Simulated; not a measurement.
# BrClGeH radical: single points with varied inputs

Aim: run BrClGeH radical under a spread of inputs, and see what each costs and gives.

The runs use an electronic-structure code, Gaussian basis; the settings change from run to run.

## Step 1: The geometry

An earlier PBE0-D4 in a triple-zeta def2 set relaxation fixed the geometry.

SMILES `[Cl][GeH][Br]`, 4 atoms, charge 0, spin multiplicity 2.

Atoms are counted from 1 here; the program's logs count them from 0.

Bond lengths: Cl1–Ge2 2.152 Å, Ge2–Br3 2.306 Å, Ge2–H4 1.555 Å. Angles: Cl1–Ge2–Br3 108.7°, Cl1–Ge2–H4 106.8°, Br3–Ge2–H4 107.8°.

## Step 2: r2SCAN50/def2-TZVP

Set apart from the defaults: charge -1, multiplicity 1, density fitting with def2-universal-jkfit, D3(BJ) with three-body dispersion.

Contents of in.yaml:

```yaml
crystal:
  periodic: [false, false, false]
  atoms:
    - {symbol: Cl, position_ang: [-1.869042, 0.399916, -0.447475]}
    - {symbol: Ge, position_ang: [0.269995, 0.163018, -0.472865]}
    - {symbol: Br, position_ang: [0.799613, -1.886537, 0.442643]}
    - {symbol: H, position_ang: [0.855034, 1.263302, 0.457397]}
basis:
  gaussian: {orbitals: def2-TZVP, fitting: {mean_field: def2-universal-jkfit}}
total_charge: -1
hamiltonian: {xc: {name: r2SCAN50}, dispersion: d3bjatm}
output: {forces: true}
```

Command:

```sh
$ dft run in.yaml --threads 4 --pin off --events-out ev --progress --plain --max-ram 10444MiB
```

The log of the run:

```text
Functional definition: r2SCAN50
  name "r2SCAN50"
  cite "Bursch, Neugebauer, Ehlert & Grimme, J. Chem. Phys. 156, 134105 (2022) doi:10.1063/5.0086040"
  cite "Furness, Kaplan, Ning, Perdew & Sun, J. Phys. Chem. Lett. 11, 8208 (2020) doi:10.1021/acs.jpclett.0c02405"
  cite "Furness, Kaplan, Ning, Perdew & Sun, J. Phys. Chem. Lett. 11, 9248 (2020) doi:10.1021/acs.jpclett.0c03077"
  parent r2scan
  parameter a = 0.5
  parameter k0 = 0.174
  parameter k1 = 0.065
  parameter a1 = 4.9479
  exchange = (1 - a)*r2scan_x(k0 = k0, k1 = k1, a1 = a1) + a*exact_x
  correlation = r2scan_c
678 factors; integrals over basis functions are off by at most 6.6e-1 eV
mean field evaluation 1: about -139104.0315 eV, gradient 1.8e1 eV
mean field evaluation 2: about -139104.3528 eV, gradient 1.5e1 eV
mean field evaluation 4: about -139104.7057 eV, gradient 6.7e-1 eV
mean field evaluation 8: about -139104.7046 eV, gradient 1.4e-2 eV
mean field -139104.70461867 eV, -5112.0036061807 hartree, gradient 2.3e-5 eV, S^2 0.000000; 0 other end points of the search recorded, 0 dependent functions left out
the calculation of the forces begins
reference -139104.70462366 eV, -5112.0036063641 hartree; 43, 43 occupied and 96, 96 virtual orbitals, 678 factors
Total energy: -139104.74767569 eV, -5112.0051884972 hartree
Atom 0 at    -1.869042     0.399916    -0.447475 Å, force    -1.725954     0.193687     0.796269 eV/Å
Atom 1 at     0.269995     0.163018    -0.472865 Å, force     1.938613     1.095670    -3.418726 eV/Å
Atom 2 at     0.799613    -1.886537     0.442643 Å, force     0.143330    -1.340655     1.348903 eV/Å
Atom 3 at     0.855034     1.263302     0.457397 Å, force    -0.355989     0.051298     1.273554 eV/Å
Dipole moment:     0.162040    -0.216047     0.169031 e Å
```

It took 1.7 s on 4 threads of Intel Xeon Platinum 8375C at 2.90GHz, shared host.

Largest force 4.080 eV/Å.

## Step 3: CCSD/pcseg-2

This run has high accuracy.

Edit in.yaml of step 2 so:

```diff
@@ -8,5 +8,6 @@
 basis:
-  gaussian: {orbitals: def2-TZVP, fitting: {mean_field: def2-universal-jkfit}}
-total_charge: -1
-hamiltonian: {xc: {name: r2SCAN50}, dispersion: d3bjatm}
-output: {forces: true}
+  gaussian: {orbitals: pcseg-2}
+magnetization: {spin_polarized: true, initial_magnetization: 1}
+hamiltonian: {xc: {name: HF}}
+correlation: {method: ccsd}
+accuracy: high
```

The command is unchanged.

The log of the run, cut to the lines that bear on the results:

```text
Functional definition: HF
  name "HF"
  cite "Fock, Z. Phys. 61, 126 (1930) doi:10.1007/BF01340294"
  parent pbe
[...]
2017 factors; integrals over basis functions are off by at most 7.6e-9 eV
[...]
mean field -138995.04477148 eV, -5107.9736811267 hartree, gradient 8.1e-8 eV, S^2 0.758267; 0 other end points of the search recorded, 0 dependent functions left out
23 core orbitals not correlated: weight in the atoms' cores, before any rotation towards them, 1.000 or more for the frozen orbitals, at most 0.000 for the correlated occupied ones
reference -138995.04477148 eV, -5107.9736811267 hartree; 20, 19 occupied and 91, 92 virtual orbitals, 2017 factors
second order -15.21900015 eV of doubles, -0.00000000 eV of singles
cycle   1  -15.63994947 eV  change   -4.2e-1 eV  update   8.9e-2
[...]
cycle  23  -16.12672213 eV  change  -8.9e-10 eV  update   3.7e-9
Total energy: -139011.17149361 eV, -5108.5663272340 hartree
```

Wall time 37 s (4 threads of Intel Xeon Platinum 8375C at 2.90GHz, shared host); peak memory 2.9 GiB.

⟨S²⟩ 0.758, T1 0.011.

## Step 4: B97/aug-cc-pVTZ

Options: relativity set to none.

Edit in.yaml of step 3 so:

```diff
@@ -8,6 +8,5 @@
 basis:
-  gaussian: {orbitals: pcseg-2}
+  gaussian: {orbitals: aug-cc-pVTZ}
 magnetization: {spin_polarized: true, initial_magnetization: 1}
-hamiltonian: {xc: {name: HF}}
-correlation: {method: ccsd}
-accuracy: high
+hamiltonian: {xc: {name: B97}, pseudopotentials: {relativity: none}}
+output: {forces: true}
```

Same command.

The log of the run, cut to the lines that bear on the results:

```text
Functional definition: B97
  name "B97"
  cite "Becke, J. Chem. Phys. 107, 8554 (1997) doi:10.1063/1.475007"
[...]
      + integral(e_c_pw_opposite_spin*poly(b97_u_opposite, cos0, cos1, cos2))
1387 factors; their error is unknown
[...]
mean field -139100.01868085 eV, -5111.8314011423 hartree, gradient 3.5e-5 eV, S^2 0.752489; 0 other end points of the search recorded, 0 dependent functions left out
[...]
reference -139100.01871989 eV, -5111.8314025767 hartree; 43, 42 occupied and 148, 149 virtual orbitals, 1387 factors
Total energy: -139100.01871989 eV, -5111.8314025767 hartree
Atom 0 at    -1.869042     0.399916    -0.447475 Å, force    -0.397189     0.064755     0.002742 eV/Å
Atom 1 at     0.269995     0.163018    -0.472865 Å, force     0.287103     0.159862    -0.180332 eV/Å
Atom 2 at     0.799613    -1.886537     0.442643 Å, force     0.089435    -0.275149     0.126767 eV/Å
Atom 3 at     0.855034     1.263302     0.457397 Å, force     0.020651     0.050532     0.050823 eV/Å
Dipole moment:     0.240425     0.210031    -0.084079 e Å
```

Wall time 8 s (4 threads of Intel Xeon Platinum 8375C at 2.90GHz, shared host); peak memory 0.98 GiB.

Largest force 0.402 eV/Å, dipole 1.59 D, ⟨S²⟩ 0.752.

## Step 5: PBE0/def2-TZVPD

Set apart from the defaults: D4 dispersion, relativity set to none.

Edit in.yaml of step 4 so:

```diff
@@ -8,5 +8,5 @@
 basis:
-  gaussian: {orbitals: aug-cc-pVTZ}
+  gaussian: {orbitals: def2-TZVPD}
 magnetization: {spin_polarized: true, initial_magnetization: 1}
-hamiltonian: {xc: {name: B97}, pseudopotentials: {relativity: none}}
+hamiltonian: {xc: {name: PBE0}, dispersion: d4, pseudopotentials: {relativity: none}}
 output: {forces: true}
```

Launched as before.

The log of the run, cut to the lines that bear on the results:

```text
Functional definition: PBE0
  name "PBE0"
  cite "Adamo & Barone, J. Chem. Phys. 110, 6158 (1999) doi:10.1063/1.478522"
  cite "Perdew, Burke & Ernzerhof, Phys. Rev. Lett. 77, 3865 (1996) doi:10.1103/PhysRevLett.77.3865"
  parent pbe
[...]
1257 factors; their error is unknown
[...]
mean field -139086.01074893 eV, -5111.3166191390 hartree, gradient 4.1e-5 eV, S^2 0.753406; 0 other end points of the search recorded, 0 dependent functions left out
[...]
reference -139086.01079256 eV, -5111.3166207423 hartree; 43, 42 occupied and 123, 124 virtual orbitals, 1257 factors
Total energy: -139086.10990109 eV, -5111.3202629138 hartree
Atom 0 at    -1.869042     0.399916    -0.447475 Å, force    -0.019086     0.001581     0.002959 eV/Å
Atom 1 at     0.269995     0.163018    -0.472865 Å, force     0.024838    -0.003556    -0.003866 eV/Å
Atom 2 at     0.799613    -1.886537     0.442643 Å, force    -0.002683     0.003111    -0.000042 eV/Å
Atom 3 at     0.855034     1.263302     0.457397 Å, force    -0.003068    -0.001136     0.000950 eV/Å
Dipole moment:     0.242512     0.218464    -0.085247 e Å
```

Run time: 3.3 s. Hardware: 4 threads of Intel Xeon Platinum 8375C at 2.90GHz, shared host; peak memory 0.72 GiB.

Largest force 0.025 eV/Å, dipole 1.62 D, ⟨S²⟩ 0.753.

## Step 6: CAM-B3LYP/def2-TZVP

Set apart from the defaults: restricted open-shell orbitals.

Edit in.yaml of step 5 so:

```diff
@@ -8,5 +8,5 @@
 basis:
-  gaussian: {orbitals: def2-TZVPD}
-magnetization: {spin_polarized: true, initial_magnetization: 1}
-hamiltonian: {xc: {name: PBE0}, dispersion: d4, pseudopotentials: {relativity: none}}
+  gaussian: {orbitals: def2-TZVP}
+magnetization: {spin_polarized: false, initial_magnetization: 1}
+hamiltonian: {xc: {name: CAM-B3LYP}}
 output: {forces: true}
```

Launched as before.

The log of the run, cut to the lines that bear on the results:

```text
Functional definition: CAM-B3LYP
  name "CAM-B3LYP"
  cite "Yanai, Tew & Handy, Chem. Phys. Lett. 393, 51 (2004) doi:10.1016/j.cplett.2004.06.011"
  cite "Iikura, Tsuneda, Yanai & Hirao, J. Chem. Phys. 115, 3540 (2001) doi:10.1063/1.1383587"
  cite "Becke, Phys. Rev. A 38, 3098 (1988) doi:10.1103/PhysRevA.38.3098"
  cite "Lee, Yang & Parr, Phys. Rev. B 37, 785 (1988) doi:10.1103/PhysRevB.37.785"
  cite "Vosko, Wilk & Nusair, Can. J. Phys. 58, 1200 (1980) doi:10.1139/p80-159"
[...]
  # Exact exchange under (alpha + beta erf(omega r))/r, Becke's under what is left of 1/r.
[...]
919 factors; integrals over basis functions are off by at most 6.0e-4 eV
206 factors; integrals over basis functions are off by at most 3.6e-5 eV
[...]
mean field -139112.24567446 eV, -5112.2807348696 hartree, gradient 7.4e-5 eV, S^2 0.750000; 0 other end points of the search recorded, 0 dependent functions left out
[...]
reference -139112.24578864 eV, -5112.2807390658 hartree; 43, 42 occupied and 96, 97 virtual orbitals, 919 factors
Total energy: -139112.24578864 eV, -5112.2807390658 hartree
Atom 0 at    -1.869042     0.399916    -0.447475 Å, force    -0.043179     0.010585    -0.009367 eV/Å
Atom 1 at     0.269995     0.163018    -0.472865 Å, force     0.062613     0.096532     0.076106 eV/Å
Atom 2 at     0.799613    -1.886537     0.442643 Å, force     0.016447    -0.034103     0.007375 eV/Å
Atom 3 at     0.855034     1.263302     0.457397 Å, force    -0.035882    -0.073014    -0.074114 eV/Å
Dipole moment:     0.252737     0.232756    -0.102100 e Å
```

Run time: 2.9 s. Hardware: 4 threads of Intel Xeon Platinum 8375C at 2.90GHz, shared host; peak memory 0.52 GiB.

Largest force 0.138 eV/Å, dipole 1.72 D.

## Step 7: RPBE/aug-cc-pVTZ

Edit in.yaml of step 6 so:

```diff
@@ -8,5 +8,4 @@
 basis:
-  gaussian: {orbitals: def2-TZVP}
-magnetization: {spin_polarized: false, initial_magnetization: 1}
-hamiltonian: {xc: {name: CAM-B3LYP}}
-output: {forces: true}
+  gaussian: {orbitals: aug-cc-pVTZ}
+magnetization: {spin_polarized: true, initial_magnetization: 1}
+hamiltonian: {xc: {name: RPBE}}
```

Launched as before.

The log of the run:

```text
Functional definition: RPBE
  name "RPBE"
  cite "Hammer, Hansen & Nørskov, Phys. Rev. B 59, 7413 (1999) doi:10.1103/PhysRevB.59.7413"
  cite "Perdew, Burke & Ernzerhof, Phys. Rev. Lett. 77, 3865 (1996) doi:10.1103/PhysRevLett.77.3865"
  parameter kappa = 0.804
  parameter beta = 0.06672455060314922
  exchange = rpbe_x(kappa = kappa, mu = beta*pi^2/3)
  correlation = pbe_c(beta = beta)
1282 factors; their error is unknown
mean field evaluation 1: about -139098.5340 eV, gradient 1.6e1 eV
mean field evaluation 2: about -139098.2777 eV, gradient 1.8e1 eV
mean field evaluation 4: about -139099.5779 eV, gradient 1.5e0 eV
mean field evaluation 8: about -139099.5918 eV, gradient 5.1e-2 eV
mean field evaluation 16: about -139099.5663 eV, gradient 8.2e-5 eV
mean field -139099.56632624 eV, -5111.8147774168 hartree, gradient 1.8e-5 eV, S^2 0.752409; 0 other end points of the search recorded, 0 dependent functions left out
reference -139099.56638255 eV, -5111.8147794864 hartree; 43, 42 occupied and 148, 149 virtual orbitals, 1282 factors
Total energy: -139099.56638255 eV, -5111.8147794864 hartree
```

Wall time 2.7 s (4 threads of Intel Xeon Platinum 8375C at 2.90GHz, shared host).

⟨S²⟩ 0.752.

## Step 8: revPBE0/aug-pcseg-2

Set apart from the defaults: D4 dispersion.

Edit in.yaml of step 7 so:

```diff
@@ -8,4 +8,4 @@
 basis:
-  gaussian: {orbitals: aug-cc-pVTZ}
+  gaussian: {orbitals: aug-pcseg-2}
 magnetization: {spin_polarized: true, initial_magnetization: 1}
-hamiltonian: {xc: {name: RPBE}}
+hamiltonian: {xc: {name: revPBE0}, dispersion: d4}
```

Same command.

The log of the run, cut to the lines that bear on the results:

```text
Functional definition: revPBE0
  name "revPBE0"
  cite "Zhang & Yang, Phys. Rev. Lett. 80, 890 (1998) doi:10.1103/PhysRevLett.80.890"
  cite "Adamo & Barone, J. Chem. Phys. 110, 6158 (1999) doi:10.1063/1.478522"
  cite "Perdew, Burke & Ernzerhof, Phys. Rev. Lett. 77, 3865 (1996) doi:10.1103/PhysRevLett.77.3865"
[...]
1351 factors; their error is unknown
[...]
mean field -139097.00485908 eV, -5111.7206452351 hartree, gradient 3.0e-5 eV, S^2 0.753581; 0 other end points of the search recorded, 0 dependent functions left out
reference -139097.00491278 eV, -5111.7206472084 hartree; 43, 42 occupied and 148, 149 virtual orbitals, 1351 factors
Total energy: -139097.27939008 eV, -5111.7307340633 hartree
```

It took 3.9 s on 4 threads of Intel Xeon Platinum 8375C at 2.90GHz, shared host; peak memory 0.86 GiB.

⟨S²⟩ 0.754.

## Step 9: HF/def2-TZVP

Options: a grid of angular degree 47.

Edit in.yaml of step 8 so:

```diff
@@ -8,4 +8,4 @@
 basis:
-  gaussian: {orbitals: aug-pcseg-2}
+  gaussian: {orbitals: def2-TZVP, final_grid: {core_spheres: 20, valence_spheres: 16, degree: 47}}
 magnetization: {spin_polarized: true, initial_magnetization: 1}
-hamiltonian: {xc: {name: revPBE0}, dispersion: d4}
+hamiltonian: {xc: {name: HF}}
```

The command is unchanged.

The log of the run:

```text
Functional definition: HF
  name "HF"
  cite "Fock, Z. Phys. 61, 126 (1930) doi:10.1007/BF01340294"
  parent pbe
  exchange = exact_x
  correlation = 0
919 factors; integrals over basis functions are off by at most 6.0e-4 eV
mean field evaluation 1: about -138992.8166 eV, gradient 1.3e1 eV
mean field evaluation 2: about -138992.8213 eV, gradient 1.3e1 eV
mean field evaluation 4: about -138994.1307 eV, gradient 2.1e0 eV
mean field evaluation 8: about -138994.2059 eV, gradient 1.7e-1 eV
mean field -138994.20693978 eV, -5107.9428913798 hartree, gradient 3.5e-5 eV, S^2 0.758293; 0 other end points of the search recorded, 0 dependent functions left out
reference -138994.20693978 eV, -5107.9428913798 hartree; 43, 42 occupied and 96, 97 virtual orbitals, 919 factors
Total energy: -138994.20693978 eV, -5107.9428913798 hartree
```

Wall time 1.4 s (4 threads of Intel Xeon Platinum 8375C at 2.90GHz, shared host).

⟨S²⟩ 0.758.

## Step 10: B3LYP5/cc-pVDZ

This run has multiplicity 4, high accuracy.

Contents of in.yaml:

```yaml
crystal:
  periodic: [false, false, false]
  atoms:
    - {symbol: Cl, position_ang: [-1.869042, 0.399916, -0.447475]}
    - {symbol: Ge, position_ang: [0.269995, 0.163018, -0.472865]}
    - {symbol: Br, position_ang: [0.799613, -1.886537, 0.442643]}
    - {symbol: H, position_ang: [0.855034, 1.263302, 0.457397]}
basis:
  gaussian: {orbitals: cc-pVDZ}
magnetization: {spin_polarized: true, initial_magnetization: 3}
hamiltonian: {xc: {name: B3LYP5}}
accuracy: high
output: {forces: true}
```

Launched as before.

The log of the run, cut to the lines that bear on the results:

```text
Functional definition: B3LYP5
  name "B3LYP5"
  cite "Stephens, Devlin, Chabalowski & Frisch, J. Phys. Chem. 98, 11623 (1994) doi:10.1021/j100096a001"
  cite "Becke, Phys. Rev. A 38, 3098 (1988) doi:10.1103/PhysRevA.38.3098"
  cite "Lee, Yang & Parr, Phys. Rev. B 37, 785 (1988) doi:10.1103/PhysRevB.37.785"
  cite "Vosko, Wilk & Nusair, Can. J. Phys. 58, 1200 (1980) doi:10.1139/p80-159"
[...]
1610 factors; integrals over basis functions are off by at most 4.6e-9 eV
[...]
mean field -139090.39549419 eV, -5111.4777555553 hartree, gradient 2.6e-8 eV, S^2 3.754119; 8 other end points of the search recorded, 0 dependent functions left out
[...]
reference -139090.39552913 eV, -5111.4777568393 hartree; 44, 41 occupied and 33, 36 virtual orbitals, 1610 factors
Total energy: -139090.39552913 eV, -5111.4777568393 hartree
Atom 0 at    -1.869042     0.399916    -0.447475 Å, force    -3.136098     0.602424    -0.413246 eV/Å
Atom 1 at     0.269995     0.163018    -0.472865 Å, force     1.230028     3.882676    -1.100546 eV/Å
Atom 2 at     0.799613    -1.886537     0.442643 Å, force     1.585458    -4.924360     1.794400 eV/Å
Atom 3 at     0.855034     1.263302     0.457397 Å, force     0.320613     0.439260    -0.280609 eV/Å
Dipole moment:     0.194055    -0.246167     0.072445 e Å
```

Run time: 11 s. Hardware: 4 threads of Intel Xeon Platinum 8375C at 2.90GHz, shared host.

Largest force 5.476 eV/Å, dipole 1.55 D, ⟨S²⟩ 3.754.

## Step 11: All runs side by side

```csv
level,charge,multiplicity,geometry,functions,energy (eV),time
r2SCAN50/def2-TZVP,-1,1,relaxed,139,-139104.748,1.7 s
CCSD/pcseg-2,0,2,relaxed,134,-139011.171,37 s
B97/aug-cc-pVTZ,0,2,relaxed,191,-139100.019,8 s
PBE0/def2-TZVPD,0,2,relaxed,166,-139086.110,3.3 s
CAM-B3LYP/def2-TZVP,0,2,relaxed,139,-139112.246,2.9 s
RPBE/aug-cc-pVTZ,0,2,relaxed,191,-139099.566,2.7 s
revPBE0/aug-pcseg-2,0,2,relaxed,191,-139097.279,3.9 s
HF/def2-TZVP,0,2,relaxed,139,-138994.207,1.4 s
B3LYP5/cc-pVDZ,0,4,relaxed,77,-139090.396,11 s
```

## Step 12: What came out

```
                                         quantity                value
                                             runs                    9
                                         quickest  HF/def2-TZVP, 1.4 s
                                          slowest   CCSD/pcseg-2, 37 s
spread of total energies, same state and geometry             118.0 eV
                  dipole, same state and geometry       1.59 to 1.72 D
```

What this shows: CCSD/pcseg-2 took 26 times as long as HF/def2-TZVP. The jobs differ in tasks and options as well as level. The totals spread over 118 eV; they can't be compared across methods or bases. At the PBE0-D4/def2-TZVP geometry and in the same state, the sound runs without point charges leave forces up to 0.40 eV/Å (B97/aug-cc-pVTZ). At that geometry and state the dipole changes by 9 % between the lowest and highest value.
